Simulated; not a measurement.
# HfCH₃+ (triplet): trial inputs and their diagnosis

2 inputs are run for HfCH₃+ (triplet) as typed; the log has to tell whether the result can be used and what must change.

Method: the settings change from run to run; program: unnamed code, Gaussian basis.

13 further runs of the same task are left out: 3 that didn't finish, 10 set aside as unsound or not needed. Runs told in other sessions of the task aren't counted.

**1. The geometry**

The geometry is a PBE0/def2-TZVP stationary point (not a proven minimum). No spin-orbit coupling is included. Elements past krypton take def2 core potentials.

5 atoms, charge 1, spin multiplicity 3.

Atoms are counted from 1 here; the program's logs count them from 0.

Bond lengths: Hf1–C2 2.110 Å, C2–H3 1.099 Å, C2–H4 1.099 Å, C2–H5 1.099 Å. Angles: Hf1–C2–H3 109.5°, Hf1–C2–H4 110.3°, Hf1–C2–H5 110.3°, H3–C2–H4 108.9°, H3–C2–H5 108.9°, H4–C2–H5 108.8°.

**2. Attempt 1**

in.yaml

```yaml
crystal:
  periodic: [false, false, false]
  atoms:
    - {symbol: Hf, position_ang: [0.000000, -0.000023, 0.169816]}
    - {symbol: C, position_ang: [0.000000, -0.000331, -1.940338]}
    - {symbol: H, position_ang: [-0.000008, 1.035246, -2.307293]}
    - {symbol: H, position_ang: [0.893482, -0.513585, -2.321593]}
    - {symbol: H, position_ang: [-0.893474, -0.513598, -2.321593]}
basis:
  gaussian: {orbitals: def2-SVP}
total_charge: 1
magnetization: {spin_polarized: false, initial_magnetization: 2}
hamiltonian: {xc: pbe0}
correlation: {method: sc_nevpt2, electrons: outside_noble_gas, active_space: {window: {electrons: 4, orbitals: 4}}}
```

Launch:

```
$ dft run in.yaml --threads 1 --pin off --events-out ev --progress --plain --max-ram 2393MiB
```

The log of the run:

```text
Error: invalid value for `correlation.active_space`: it starts from restricted Hartree–Fock orbitals; set hamiltonian.xc: hf without magnetization.spin_polarized
```

Run time: 0.03 s. Hardware: 1 thread of Arm Neoverse V1, shared host.

What is wrong: The run was refused. An active space is asked on a functional's orbitals. To mend it, start from Hartree-Fock.

**3. Attempt 2**

in.yaml

```yaml
crystal:
  periodic: [false, false, false]
  atoms:
    - {symbol: Hf, position_ang: [0.000000, -0.000023, 0.169816]}
    - {symbol: C, position_ang: [0.000000, -0.000331, -1.940338]}
    - {symbol: H, position_ang: [-0.000008, 1.035246, -2.307293]}
    - {symbol: H, position_ang: [0.893482, -0.513585, -2.321593]}
    - {symbol: H, position_ang: [-0.893474, -0.513598, -2.321593]}
basis:
  gaussian: {orbitals: def2-TZVP}
total_charge: 1
magnetization: {spin_polarized: false, initial_magnetization: 2}
correlation: {active_space: {ras: {orbitals: [4, 2, 78], electrons: 11, max_holes: 2, max_particles: 2}, fixed_orbitals: true}}
scf: {lower_state_search: light}
output: {forces: true}
```

Same command.

The log of the run:

```text
Functional definition: HF
  name "HF"
  cite "Fock, Z. Phys. 61, 126 (1930) doi:10.1007/BF01340294"
  parent pbe
  exchange = exact_x
  correlation = 0
708 factors; integrals over basis functions are off by at most 1.2e-3 eV
mean field evaluation 1: about -2350.4534 eV, gradient 5.9e1 eV
mean field evaluation 2: about -2350.4586 eV, gradient 5.9e1 eV
mean field evaluation 4: about -2360.8770 eV, gradient 7.6e0 eV
mean field evaluation 8: about -2361.4827 eV, gradient 1.1e0 eV
mean field evaluation 16: about -2361.9585 eV, gradient 5.4e-1 eV
mean field evaluation 32: about -2361.9624 eV, gradient 1.9e-3 eV
mean field evaluation 64: about -2361.9627 eV, gradient 4.8e-3 eV
mean field evaluation 96: about -2361.9627 eV, gradient 1.1e-1 eV
mean field evaluation 128: about -2358.2170 eV, gradient 4.6e0 eV
mean field evaluation 160: about -2361.9623 eV, gradient 2.2e-2 eV
mean field evaluation 192: about -2361.9562 eV, gradient 7.3e-1 eV
mean field -2361.96267872 eV, -86.8005274473 hartree, gradient 1.4e-6 eV, S^2 2.000000; 12 other end points of the search recorded, 0 dependent functions left out
reference -2361.96267872 eV, -86.8005274473 hartree; 11, 9 occupied and 78, 80 virtual orbitals, 708 factors
Error: 11 electrons in 84 orbitals form no window around the highest filled level of the reference
```

Wall time 8.5 s (1 thread of Arm Neoverse V1, shared host).

**Diagnosis.** The run stopped with an error. The electron count of the restricted space is wrong. To mend it, count the correlated electrons again.

**4. Summary**

```csv
attempt,level,ended,cause,time
1,"NEVPT2(4,4)/def2-SVP",refused,an active space is asked on a functional's orbitals,0.03 s
2,CISD/def2-TZVP,stopped by an error,the electron count of the restricted space is wrong,8.5 s
```

1 refused, 1 stopped by an error.
